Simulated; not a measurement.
# The first electron to leave Pu⁹⁺

Aim: remove one electron from each of the outer sub-shells of Pu⁹⁺ ([Hg] 6p(1/2: 2, 3/2: 3)) in turn, let the ion relax, and find the cheapest removal. The parent's configuration is the lowest that an earlier search found at this level.

Program: a radial shooting solver on a logarithmic mesh, Libxc functionals. Level of theory: Dirac Kohn-Sham, PBE, spin-unpolarised, spherical densities, finite nucleus. These are calculated values, not measurements, unless marked.

5 further runs of the same task are left out: 1 that didn't finish, 4 set aside as unsound or not needed.

### 1 What is computed

| Item | Value |
| --- | --- |
| element | plutonium (Z = 94) |
| charge | +9 |
| electrons | 85 |
| configuration | [Hg] 6p(1/2: 2, 3/2: 3) |
| nuclear rms radius | 5.8948 fm |

A shell typed twice in an input gives the lower j, then the higher j.

### 2 The parent, Pu⁹⁺

The parent was computed earlier with the same settings: E = -29651.065154 hartree. Its outer levels (eV):

| level | occupation | energy (eV) |
| --- | --- | --- |
| 5s1/2 | 2 | -476.84 |
| 5p1/2 | 2 | -411.33 |
| 5p3/2 | 4 | -346.67 |
| 5d3/2 | 4 | -249.00 |
| 5d5/2 | 6 | -238.94 |
| 6s1/2 | 2 | -170.23 |
| 6p1/2 | 2 | -147.50 |
| 6p3/2 | 3 | -131.72 |

### 3 Remove 6p3/2: [Hg] 6p(1/2: 2, 3/2: 2)

Settings of this run:

```text
Z 94
configuration [Hg] 6p2 6p2
relativity Dirac
functional pbe,pbe
spin unpolarised
j_filling energy
nucleus finite rms 5.8948 fm
c 137.035999084
```

### 4 Remove 6p1/2: [Hg] 6p(1/2: 1, 3/2: 3)

Input: that of step 3 with these lines changed.

```diff
@@ -1,3 +1,3 @@
 Z 94
-configuration [Hg] 6p2 6p2
+configuration [Hg] 6p1 6p3
 relativity Dirac
```

### 5 Remove 6s1/2: [Xe] 4f14 5d10 6s1 6p(1/2: 2, 3/2: 3)

Input: that of step 4 with these lines changed.

```diff
@@ -1,3 +1,3 @@
 Z 94
-configuration [Hg] 6p1 6p3
+configuration [Xe] 4f14 5d10 6s1 6p2 6p3
 relativity Dirac
```

### 6 Remove 5d5/2: [Xe] 4f14 5d(3/2: 4, 5/2: 5) 6s2 6p(1/2: 2, 3/2: 3)

Input: that of step 5 with these lines changed.

```diff
@@ -1,3 +1,3 @@
 Z 94
-configuration [Xe] 4f14 5d10 6s1 6p2 6p3
+configuration [Xe] 4f14 5d4 5d5 6s2 6p2 6p3
 relativity Dirac
```

Before running it: what results should come out? Wanted: for each run, case; final configuration; Δ-SCF; −ε of the level emptied.

As calculated:

| case | final configuration | Δ-SCF (eV) | −ε of the level emptied (eV) |
| --- | --- | --- | --- |
| remove 6p3/2 | [Hg] 6p(1/2: 2, 3/2: 2) | 139.10 | 131.72 |
| remove 6p1/2 | [Hg] 6p(1/2: 1, 3/2: 3) | 155.57 | 147.50 |
| remove 6s1/2 | [Xe] 4f14 5d10 6s1 6p(1/2: 2, 3/2: 3) | 178.79 | 170.23 |
| remove 5d5/2 | [Xe] 4f14 5d(3/2: 4, 5/2: 5) 6s2 6p(1/2: 2, 3/2: 3) | 251.08 | 238.94 |

The 6p3/2 electron leaves first, at 139.10 eV; the next cheapest, 6p1/2, costs 155.57 eV. 6p3/2 is also the highest occupied level of the parent. NIST lists 139 eV (theoretical); its ground configuration differs from the one found lowest here for the parent and the ion. Spin polarisation and multiplet splitting are left out, so open shells lie too high by an amount that depends on their filling.

Cost: 5 timed runs behind this took 0.12 to 0.14 s of wall time each (median 0.13 s), on one thread (processor not recorded).
